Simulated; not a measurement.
# ZrO₂ (singlet): from a generated start to a stationary point

Where does this start of ZrO₂ (singlet) end when it is relaxed?

Computed with an electronic-structure code, Gaussian basis. Level: RKS PBE0/def2-SVP.

## 1. Where the work starts

3 atoms, charge 0, spin multiplicity 1.

Atoms are counted from 1 here; the program's logs count them from 0.

Bond lengths: O1–Zr2 1.779 Å, Zr2–O3 1.779 Å. Angles: O1–Zr2–O3 106.4°.

The start is a generated structure. Sticks and bond lists go by distance. No spin-orbit coupling is included. Elements past krypton take def2 core potentials.

## 2. Relaxation

The input, in.yaml:

```yaml
crystal:
  periodic: [false, false, false]
  atoms:
    - {symbol: O, position_ang: [0.649700, 1.259620, 0.383450]}
    - {symbol: Zr, position_ang: [0.358470, -0.495540, 0.361830]}
    - {symbol: O, position_ang: [-1.008170, -0.764080, -0.745280]}
basis:
  gaussian: {orbitals: def2-SVP}
hamiltonian: {xc: pbe0}
relax: {f_tol: 0.01, max_steps: 150}
```

Launch:

```
$ dft run in.yaml --threads 1 --pin off --events-out ev --progress --plain --max-ram 24576MiB --backend cuda --devices 0, --max-vram 18GiB
```

Log:

```text
Functional definition: PBE0
  name "PBE0"
  cite "Adamo & Barone, J. Chem. Phys. 110, 6158 (1999) doi:10.1063/1.478522"
  cite "Perdew, Burke & Ernzerhof, Phys. Rev. Lett. 77, 3865 (1996) doi:10.1103/PhysRevLett.77.3865"
  parent pbe
  parameter a = 0.25
  parameter kappa = 0.804
  parameter beta = 0.06672455060314922
  exchange = (1 - a)*pbe_x(kappa = kappa, mu = beta*pi^2/3) + a*exact_x
  correlation = pbe_c(beta = beta)
627 factors; integrals over basis functions are off by at most 2.2e-4 eV
mean field evaluation 1: about -5347.9372 eV, gradient 9.7e1 eV
mean field evaluation 2: about -4988.9247 eV, gradient 3.4e2 eV
mean field evaluation 4: about -5367.0968 eV, gradient 8.1e0 eV
mean field evaluation 8: about -5367.2685 eV, gradient 6.9e-1 eV
mean field evaluation 16: about -5367.2663 eV, gradient 2.2e-5 eV
mean field -5367.26630753 eV, -197.2433987381 hartree, gradient 2.2e-5 eV, S^2 0.000000; 0 other end points of the search recorded, 0 dependent functions left out
the calculation of the forces begins
reference -5367.26634241 eV, -197.2434000196 hartree; 14, 14 occupied and 45, 45 virtual orbitals, 627 factors
relax step   1: F+E_penalty+E_count = -5367.26630753 eV  Δ(F+E_penalty+E_count) = +0.000e0 eV  max|allowed force component| = 9.108e-1 eV/Å  Δτ_max = 0.0000 Å  (29 SCF iters, accepted)
these checks for a lower state are left out or cut short: starts, cluster_reference, orbital_swaps, neighbouring_geometries, increment
627 factors; integrals over basis functions are off by at most 2.2e-4 eV
mean field -5367.28301063 eV, -197.2440125656 hartree, gradient 9.5e-6 eV, S^2 0.000000; 0 other end points of the search recorded, 0 dependent functions left out
the calculation of the forces begins
reference -5367.28304577 eV, -197.2440138568 hartree; 14, 14 occupied and 45, 45 virtual orbitals, 627 factors
relax step   2: F+E_penalty+E_count = -5367.28301063 eV  Δ(F+E_penalty+E_count) = -1.670e-2 eV  max|allowed force component| = 1.958e-1 eV/Å  Δτ_max = 0.0353 Å  (31 SCF iters, accepted)
these checks for a lower state are left out or cut short: starts, cluster_reference, orbital_swaps, neighbouring_geometries, increment
627 factors; integrals over basis functions are off by at most 2.2e-4 eV
mean field -5367.28609435 eV, -197.2441258903 hartree, gradient 7.7e-5 eV, S^2 0.000000; 0 other end points of the search recorded, 0 dependent functions left out
the calculation of the forces begins
reference -5367.28612937 eV, -197.2441271770 hartree; 14, 14 occupied and 45, 45 virtual orbitals, 627 factors
relax step   3: F+E_penalty+E_count = -5367.28609435 eV  Δ(F+E_penalty+E_count) = -3.084e-3 eV  max|allowed force component| = 4.777e-2 eV/Å  Δτ_max = 0.0124 Å  (27 SCF iters, accepted)
these checks for a lower state are left out or cut short: starts, cluster_reference, orbital_swaps, neighbouring_geometries, increment
627 factors; integrals over basis functions are off by at most 2.2e-4 eV
mean field evaluation 32: about -5367.2888 eV, gradient 3.8e-1 eV
mean field -5367.28628437 eV, -197.2441328731 hartree, gradient 2.2e-5 eV, S^2 0.000000; 0 other end points of the search recorded, 0 dependent functions left out
the calculation of the forces begins
reference -5367.28631934 eV, -197.2441341583 hartree; 14, 14 occupied and 45, 45 virtual orbitals, 627 factors
relax step   4: F+E_penalty+E_count = -5367.28628437 eV  Δ(F+E_penalty+E_count) = -1.900e-4 eV  max|allowed force component| = 2.614e-2 eV/Å  Δτ_max = 0.0044 Å  (25 SCF iters, accepted)
these checks for a lower state are left out or cut short: starts, cluster_reference, orbital_swaps, neighbouring_geometries, increment
627 factors; integrals over basis functions are off by at most 2.2e-4 eV
mean field -5367.28629898 eV, -197.2441334101 hartree, gradient 2.9e-5 eV, S^2 0.000000; 0 other end points of the search recorded, 0 dependent functions left out
the calculation of the forces begins
reference -5367.28633395 eV, -197.2441346952 hartree; 14, 14 occupied and 45, 45 virtual orbitals, 627 factors
relax step   5: F+E_penalty+E_count = -5367.28629898 eV  Δ(F+E_penalty+E_count) = -1.461e-5 eV  max|allowed force component| = 1.786e-4 eV/Å  Δτ_max = 0.0004 Å  (21 SCF iters, accepted)
627 factors; integrals over basis functions are off by at most 2.2e-4 eV
mean field -5367.28629898 eV, -197.2441334101 hartree, gradient 2.9e-5 eV, S^2 0.000000; 1 other end points of the search recorded, 0 dependent functions left out
the calculation of the forces begins
reference -5367.28633395 eV, -197.2441346952 hartree; 14, 14 occupied and 45, 45 virtual orbitals, 627 factors
Total energy: -5367.28633395 eV, -197.2441346952 hartree
Atom 0 at     0.655534     1.252998     0.389157 Å, force    -0.000003    -0.000169     0.000019 eV/Å
Atom 1 at     0.347943    -0.480935     0.351197 Å, force    -0.000116     0.000179    -0.000120 eV/Å
Atom 2 at    -1.003477    -0.772063    -0.740354 Å, force     0.000119    -0.000009     0.000101 eV/Å
Dipole moment:     0.818779    -1.131737     0.826438 e Å
```

It took 11 s on 1 × NVIDIA H100 80GB HBM3 with 1 thread of AMD EPYC 7R13 (Zen 3), shared host; peak host memory 0.79 GiB.

Step by step:

| step | energy from step 1 (eV) | largest force component (eV/Å) |
| --- | --- | --- |
| 1 | 0.0000 | 0.9108 |
| 2 | -0.0167 | 0.1958 |
| 3 | -0.0198 | 0.0478 |
| 4 | -0.0200 | 0.0261 |
| 5 | -0.0200 | 0.0002 |

Close pairs (by a distance rule), those that changed most:

| bond | before (Å) | after (Å) | change (Å) |
| --- | --- | --- | --- |
| O1–Zr2 | 1.779 | 1.761 | -0.018 |
| Zr2–O3 | 1.779 | 1.761 | -0.018 |

Mulliken charges at the end point, from the report:

| atom | value (e) |
| --- | --- |
| O1 | -0.41 |
| Zr2 | 0.83 |
| O3 | -0.41 |

At the end: Bond lengths: O1–Zr2 1.761 Å, Zr2–O3 1.761 Å. Angles: O1–Zr2–O3 108.1°.

## 3. Outcome

| quantity | value |
| --- | --- |
| steps | 5 |
| energy gained | 0.020 eV |
| shift from the start (rms) | 0.015 Å |
| total energy | -5367.2863 eV |
| dipole moment | 7.80 D |

The bonds of the start are those of the end. O1–Zr2 went from 1.779 to 1.761 Å. No vibrations were run, so this is a stationary point, not a proven minimum, and this spin need not be the ground state's.
